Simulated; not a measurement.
# H₆OSSiSn: a spread of methods and bases, part 2 of 2

Gaussian basis; the settings change from run to run. The steps go on from the part before.

**7. BLYP/x2c-TZVPPall**

Set apart from the defaults: multiplicity 3, atoms shaken by 0.15 Å, a grid of angular degree 23, high accuracy.

in.yaml

```yaml
crystal:
  periodic: [false, false, false]
  atoms:
    - {symbol: O, position_ang: [-0.600181, 0.880826, -1.723273]}
    - {symbol: Si, position_ang: [0.036622, 1.100656, 0.031901]}
    - {symbol: S, position_ang: [2.179859, 1.240562, 0.069572]}
    - {symbol: Sn, position_ang: [-0.321101, -1.412187, 0.732033]}
    - {symbol: H, position_ang: [-1.444235, 0.853065, -2.160411]}
    - {symbol: H, position_ang: [-0.669649, 2.217232, 0.808135]}
    - {symbol: H, position_ang: [2.410829, 0.277239, -0.528580]}
    - {symbol: H, position_ang: [-1.923888, -2.024740, 0.060976]}
    - {symbol: H, position_ang: [-0.303841, -1.179577, 2.434663]}
    - {symbol: H, position_ang: [0.884500, -2.421309, 0.392215]}
basis:
  gaussian: {orbitals: x2c-TZVPPall, final_grid: {core_spheres: 8, valence_spheres: 7, degree: 23}}
magnetization: {spin_polarized: true, initial_magnetization: 2}
hamiltonian: {xc: {name: BLYP}}
accuracy: high
output: {forces: true}
```

Started as:

```
dft run in.yaml --threads 4 --pin off --events-out ev --progress --plain --max-ram 10444MiB
```

Log, shortened:

```text
Functional definition: BLYP
  name "BLYP"
  cite "Becke, Phys. Rev. A 38, 3098 (1988) doi:10.1103/PhysRevA.38.3098"
  cite "Lee, Yang & Parr, Phys. Rev. B 37, 785 (1988) doi:10.1103/PhysRevB.37.785"
[...]
4515 factors; integrals over basis functions are off by at most 3.2e-8 eV
[...]
mean field -188982.85566849 eV, -6944.9918486367 hartree, gradient 2.2e-8 eV, S^2 2.003216; 8 other end points of the search recorded, 0 dependent functions left out
[...]
reference -188982.85573032 eV, -6944.9918509088 hartree; 48, 46 occupied and 211, 213 virtual orbitals, 4515 factors
Total energy: -188982.85573032 eV, -6944.9918509088 hartree
Relativity: scalar
Atom 0 at    -0.600181     0.880826    -1.723273 Å, force     2.776092     0.160323     2.729662 eV/Å
Atom 1 at     0.036622     1.100656     0.031901 Å, force    -1.735117     1.678817    -1.567944 eV/Å
Atom 2 at     2.179859     1.240562     0.069572 Å, force    -1.470834     6.684754     4.301217 eV/Å
Atom 3 at    -0.321101    -1.412187     0.732033 Å, force    -2.148790    -0.463145    -0.776711 eV/Å
Atom 4 at    -1.444235     0.853065    -2.160411 Å, force    -1.451572    -0.008520     0.107617 eV/Å
Atom 5 at    -0.669649     2.217232     0.808135 Å, force     0.381108     0.000279    -0.938470 eV/Å
Atom 6 at     2.410829     0.277239    -0.528580 Å, force     1.536779    -6.677371    -4.377458 eV/Å
Atom 7 at    -1.923888    -2.024740     0.060976 Å, force     0.581099     0.189313     0.589281 eV/Å
Atom 8 at    -0.303841    -1.179577     2.434663 Å, force    -0.160786     0.132683     0.194947 eV/Å
Atom 9 at     0.884500    -2.421309     0.392215 Å, force     1.692022    -1.697133    -0.262142 eV/Å
Dipole moment:    -0.033427    -0.052920     0.014937 e Å
```

It took 14 s on 4 threads of AMD EPYC 9R45, shared host; peak memory 1.8 GiB.

Largest force 8.131 eV/Å, dipole 0.31 D, ⟨S²⟩ 2.003.

**8. B97/def2-mTZVP**

Options: finite nuclei.

in.yaml

```yaml
crystal:
  periodic: [false, false, false]
  atoms:
    - {symbol: O, position_ang: [-0.457772, 1.129208, -1.743629]}
    - {symbol: Si, position_ang: [-0.004977, 1.034135, -0.160329]}
    - {symbol: S, position_ang: [2.054295, 1.534595, 0.005146]}
    - {symbol: Sn, position_ang: [-0.441056, -1.315654, 0.788192]}
    - {symbol: H, position_ang: [-1.287036, 0.716556, -1.992301]}
    - {symbol: H, position_ang: [-0.669505, 2.081749, 0.660442]}
    - {symbol: H, position_ang: [2.498740, 0.399851, -0.561134]}
    - {symbol: H, position_ang: [-1.940078, -1.943245, 0.246388]}
    - {symbol: H, position_ang: [-0.456313, -1.304236, 2.494225]}
    - {symbol: H, position_ang: [0.786901, -2.383958, 0.266002]}
basis:
  gaussian: {orbitals: def2-mTZVP, nuclear_model: gaussian}
hamiltonian: {xc: {name: B97}}
output: {forces: true}
```

Launched as before.

Log, shortened:

```text
Functional definition: B97
  name "B97"
  cite "Becke, J. Chem. Phys. 107, 8554 (1997) doi:10.1063/1.475007"
[...]
      + integral(e_c_pw_opposite_spin*poly(b97_u_opposite, cos0, cos1, cos2))
1235 factors; integrals over basis functions are off by at most 9.0e-4 eV
[...]
mean field -26689.06342009 eV, -980.8049901915 hartree, gradient 4.7e-5 eV, S^2 0.000000; 0 other end points of the search recorded, 0 dependent functions left out
[...]
reference -26689.06345577 eV, -980.8049915027 hartree; 33, 33 occupied and 89, 89 virtual orbitals, 1235 factors
Total energy: -26689.06345577 eV, -980.8049915027 hartree
Atom 0 at    -0.457772     1.129208    -1.743629 Å, force     0.104208     0.158347    -0.405747 eV/Å
Atom 1 at    -0.004977     1.034135    -0.160329 Å, force    -0.251175     0.047253     0.414480 eV/Å
Atom 2 at     2.054295     1.534595     0.005146 Å, force     0.262143     0.354303     0.145088 eV/Å
Atom 3 at    -0.441056    -1.315654     0.788192 Å, force    -0.035414    -0.051194     0.032683 eV/Å
Atom 4 at    -1.287036     0.716556    -1.992301 Å, force    -0.240123    -0.118719    -0.099897 eV/Å
Atom 5 at    -0.669505     2.081749     0.660442 Å, force     0.005904     0.016880     0.003421 eV/Å
Atom 6 at     2.498740     0.399851    -0.561134 Å, force     0.174383    -0.257279    -0.147584 eV/Å
Atom 7 at    -1.940078    -1.943245     0.246388 Å, force    -0.121722    -0.053877    -0.043282 eV/Å
Atom 8 at    -0.456313    -1.304236     2.494225 Å, force    -0.002398    -0.002006     0.144743 eV/Å
Atom 9 at     0.786901    -2.383958     0.266002 Å, force     0.104194    -0.093708    -0.043906 eV/Å
Dipole moment:    -0.284165    -0.252596    -0.080534 e Å
```

Wall time 2 s (4 threads of AMD EPYC 9R45, shared host); peak memory 0.36 GiB.

Largest force 0.487 eV/Å, dipole 1.87 D.

**9. PBEsol/STO-3G**

Set apart from the defaults: charge -1, multiplicity 2, atoms shaken by 0.08 Å, D3(BJ) dispersion.

in.yaml

```yaml
crystal:
  periodic: [false, false, false]
  atoms:
    - {symbol: O, position_ang: [-0.343048, 1.175693, -1.801703]}
    - {symbol: Si, position_ang: [0.014006, 1.076515, -0.383680]}
    - {symbol: S, position_ang: [1.906329, 1.539517, -0.064950]}
    - {symbol: Sn, position_ang: [-0.386231, -1.359616, 0.818645]}
    - {symbol: H, position_ang: [-1.263955, 0.748228, -1.873471]}
    - {symbol: H, position_ang: [-0.544327, 2.096496, 0.742031]}
    - {symbol: H, position_ang: [2.455856, 0.357786, -0.538887]}
    - {symbol: H, position_ang: [-1.931670, -1.904531, 0.306778]}
    - {symbol: H, position_ang: [-0.476942, -1.414661, 2.576871]}
    - {symbol: H, position_ang: [0.862930, -2.486790, 0.254706]}
basis:
  gaussian: {orbitals: STO-3G}
total_charge: -1
magnetization: {spin_polarized: true, initial_magnetization: 1}
hamiltonian: {xc: {name: PBEsol}, dispersion: d3bj}
output: {forces: true}
```

Launched as before.

Log, shortened:

```text
Functional definition: PBEsol
  name "PBEsol"
  cite "Perdew et al., Phys. Rev. Lett. 100, 136406 (2008) doi:10.1103/PhysRevLett.100.136406"
  cite "Perdew, Burke & Ernzerhof, Phys. Rev. Lett. 77, 3865 (1996) doi:10.1103/PhysRevLett.77.3865"
  parent pbesol
[...]
716 factors; integrals over basis functions are off by at most 3.2e-5 eV
[...]
mean field -182794.68468695 eV, -6717.5807595579 hartree, gradient 4.8e-5 eV, S^2 0.751104; 0 other end points of the search recorded, 0 dependent functions left out
[...]
reference -182794.68471009 eV, -6717.5807604082 hartree; 48, 47 occupied and 8, 9 virtual orbitals, 716 factors
Total energy: -182794.80702148 eV, -6717.5852552690 hartree
Atom 0 at    -0.343048     1.175693    -1.801703 Å, force    -3.359428     2.688271   -14.596897 eV/Å
Atom 1 at     0.014006     1.076515    -0.383680 Å, force    -1.768710    -2.436425    14.685951 eV/Å
Atom 2 at     1.906329     1.539517    -0.064950 Å, force     4.488078     2.104188     0.372698 eV/Å
Atom 3 at    -0.386231    -1.359616     0.818645 Å, force     0.924286    -0.921353     1.382817 eV/Å
Atom 4 at    -1.263955     0.748228    -1.873471 Å, force    -0.055170     0.086446    -0.339445 eV/Å
Atom 5 at    -0.544327     2.096496     0.742031 Å, force     0.381006    -0.061770    -1.638021 eV/Å
Atom 6 at     2.455856     0.357786    -0.538887 Å, force     0.144317    -0.534648    -0.092406 eV/Å
Atom 7 at    -1.931670    -1.904531     0.306778 Å, force     1.181547    -0.038363     0.393135 eV/Å
Atom 8 at    -0.476942    -1.414661     2.576871 Å, force    -0.313922    -1.122659    -0.795718 eV/Å
Atom 9 at     0.862930    -2.486790     0.254706 Å, force    -1.622002     0.236312     0.627887 eV/Å
Dipole moment:    -0.294691    -0.327248    -0.314180 e Å
```

It took 0.65 s on 4 threads of AMD EPYC 9R45, shared host.

Largest force 15.218 eV/Å, ⟨S²⟩ 0.751.

**10. wB97M-V/def2-TZVPD**

This run has charge +1, multiplicity 2, a grid of angular degree 47.

in.yaml

```yaml
crystal:
  periodic: [false, false, false]
  atoms:
    - {symbol: O, position_ang: [-0.457772, 1.129208, -1.743629]}
    - {symbol: Si, position_ang: [-0.004977, 1.034135, -0.160329]}
    - {symbol: S, position_ang: [2.054295, 1.534595, 0.005146]}
    - {symbol: Sn, position_ang: [-0.441056, -1.315654, 0.788192]}
    - {symbol: H, position_ang: [-1.287036, 0.716556, -1.992301]}
    - {symbol: H, position_ang: [-0.669505, 2.081749, 0.660442]}
    - {symbol: H, position_ang: [2.498740, 0.399851, -0.561134]}
    - {symbol: H, position_ang: [-1.940078, -1.943245, 0.246388]}
    - {symbol: H, position_ang: [-0.456313, -1.304236, 2.494225]}
    - {symbol: H, position_ang: [0.786901, -2.383958, 0.266002]}
basis:
  gaussian: {orbitals: def2-TZVPD, final_grid: {core_spheres: 20, valence_spheres: 16, degree: 47}}
total_charge: 1
magnetization: {spin_polarized: true, initial_magnetization: 1}
hamiltonian: {xc: {name: wB97M-V}}
output: {forces: true}
```

The command is unchanged.

Log:

```text
Functional definition: wB97M-V
  name "wB97M-V"
  cite "Mardirossian & Head-Gordon, J. Chem. Phys. 144, 214110 (2016) doi:10.1063/1.4952647"
  cite "Becke, J. Chem. Phys. 107, 8554 (1997) doi:10.1063/1.475007"
  cite "Vydrov & Van Voorhis, J. Chem. Phys. 133, 244103 (2010) doi:10.1063/1.3521275"
  # Of w^i u^j: cxij and so on, Table III.
  parameter omega = 0.3/bohr
  parameter cx = 0.15
  parameter cx01 = 1.007
  parameter cx10 = 0.259
  parameter css00 = 0.443
  parameter css04 = -1.437
  parameter css10 = -4.535
  parameter css20 = -3.390
  parameter css43 = 4.278
  parameter cos00 = 1.000
  parameter cos10 = 1.358
  parameter cos20 = 2.924
  parameter cos21 = -8.812
  parameter cos60 = -1.390
  parameter cos61 = 9.142
  parameter b = 6.0
  parameter c = 0.01
  gx(w, u) = 1 - cx + cx01*u + cx10*w
  gss(w, u) = css00 + css04*u^4 + css10*w + css20*w^2 + css43*w^4*u^3
  gos(w, u) = cos00 + cos10*w + (cos20 + cos21*u)*w^2 + (cos60 + cos61*u)*w^6
  exchange = spin_sum(e_x_unif_sr(omega)*gx(b97_w, b97_u_x)) + cx*exact_x_sr(omega) + exact_x_lr(omega)
  correlation = spin_sum(e_c_pw_mod_same_spin*gss(b97_w, b97_u_same))
      + integral(e_c_pw_mod_opposite_spin*gos(b97_w_opposite, b97_u_opposite)) + vv10(b, c)
1512 factors; their error is unknown
509 factors; integrals over basis functions are off by at most 3.3e-5 eV
mean field evaluation 1: about -26671.1718 eV, gradient 5.0e1 eV
mean field evaluation 2: about -26656.2735 eV, gradient 7.7e1 eV
mean field evaluation 4: about -26679.5975 eV, gradient 3.1e0 eV
mean field evaluation 8: about -26679.6751 eV, gradient 3.3e-1 eV
mean field evaluation 16: about -26679.7431 eV, gradient 1.4e-2 eV
mean field evaluation 32: about -26679.5999 eV, gradient 2.1e0 eV
mean field -26679.74313963 eV, -980.4624762018 hartree, gradient 2.3e-5 eV, S^2 0.758721; 2 other end points of the search recorded, 0 dependent functions left out
the calculation of the forces begins
reference -26679.74322495 eV, -980.4624793375 hartree; 33, 32 occupied and 206, 207 virtual orbitals, 1512 factors
Total energy: -26679.74322495 eV, -980.4624793375 hartree
Atom 0 at    -0.457772     1.129208    -1.743629 Å, force     0.400397    -0.558946     0.997786 eV/Å
Atom 1 at    -0.004977     1.034135    -0.160329 Å, force     0.114587     2.395450    -1.219012 eV/Å
Atom 2 at     2.054295     1.534595     0.005146 Å, force    -0.294294    -0.681885     0.467634 eV/Å
Atom 3 at    -0.441056    -1.315654     0.788192 Å, force    -0.072168    -2.230288     1.061413 eV/Å
Atom 4 at    -1.287036     0.716556    -1.992301 Å, force    -0.347101    -0.027533    -0.347921 eV/Å
Atom 5 at    -0.669505     2.081749     0.660442 Å, force    -0.126718    -0.389538     0.000244 eV/Å
Atom 6 at     2.498740     0.399851    -0.561134 Å, force     0.129014     0.091606    -0.374752 eV/Å
Atom 7 at    -1.940078    -1.943245     0.246388 Å, force     0.133162     0.565662    -0.204649 eV/Å
Atom 8 at    -0.456313    -1.304236     2.494225 Å, force     0.073576     0.393137    -0.260302 eV/Å
Atom 9 at     0.786901    -2.383958     0.266002 Å, force    -0.010455     0.442335    -0.120440 eV/Å
Dipole moment:     0.060493     0.236190    -0.171065 e Å
```

Run time: 13 s. Hardware: 4 threads of AMD EPYC 9R45, shared host; peak memory 1.4 GiB.

Largest force 2.690 eV/Å, ⟨S²⟩ 0.759.

**11. The runs in one table**

| level | charge | multiplicity | geometry | functions | energy (eV) | time |
| --- | --- | --- | --- | --- | --- | --- |
| RPA/def2-TZVPD | 0 | 1 | relaxed | 239 | -26647.571 | 2.8 s |
| rPW86-PBE/def2-TZVPP | 1 | 2 | relaxed | 249 | -26711.540 | 6 s |
| RPBE/def2-SVP | 0 | 1 | shaken | 106 | -26679.001 | 2 s |
| rPW86-PBE/ANO-RCC-VTZP | 0 | 1 | scaled | 250 | -189042.700 | 2 min |
| BLYP/ANO-RCC-VTZP | 0 | 1 | relaxed | 250 | -188985.939 | 1.9 min |
| BLYP/x2c-TZVPPall | 0 | 3 | shaken | 259 | -188982.856 | 14 s |
| B97/def2-mTZVP | 0 | 1 | relaxed | 122 | -26689.063 | 2 s |
| PBEsol/STO-3G | -1 | 2 | shaken | 56 | -182794.807 | 0.65 s |
| wB97M-V/def2-TZVPD | 1 | 2 | relaxed | 239 | -26679.743 | 13 s |

**12. What came out**

What follows sums up all 2 parts.

| quantity | value |
| --- | --- |
| runs | 9 |
| quickest | PBEsol/STO-3G, 0.65 s |
| slowest | rPW86-PBE/ANO-RCC-VTZP, 2 min |
| spread of total energies, same state and geometry | 162338.4 eV |
| dipole, same state and geometry | 1.53 to 1.87 D |

In words: Run time spans a factor of 189, from PBEsol/STO-3G to rPW86-PBE/ANO-RCC-VTZP. The jobs differ in tasks and options as well as level. Total energies at one charge and spin differ by 162338 eV between levels, so only differences within one level mean anything. Some of these runs are scalar-relativistic and others not, which shifts the totals of all-electron atoms past neon by several eV an atom and more; core potentials, where a basis has them, take the core out of the total altogether. At the PBE0-D4/def2-TZVP geometry and in the same state, the sound runs without point charges leave forces up to 0.74 eV/Å (BLYP/ANO-RCC-VTZP), against 16.2 eV/Å where the atoms were moved.
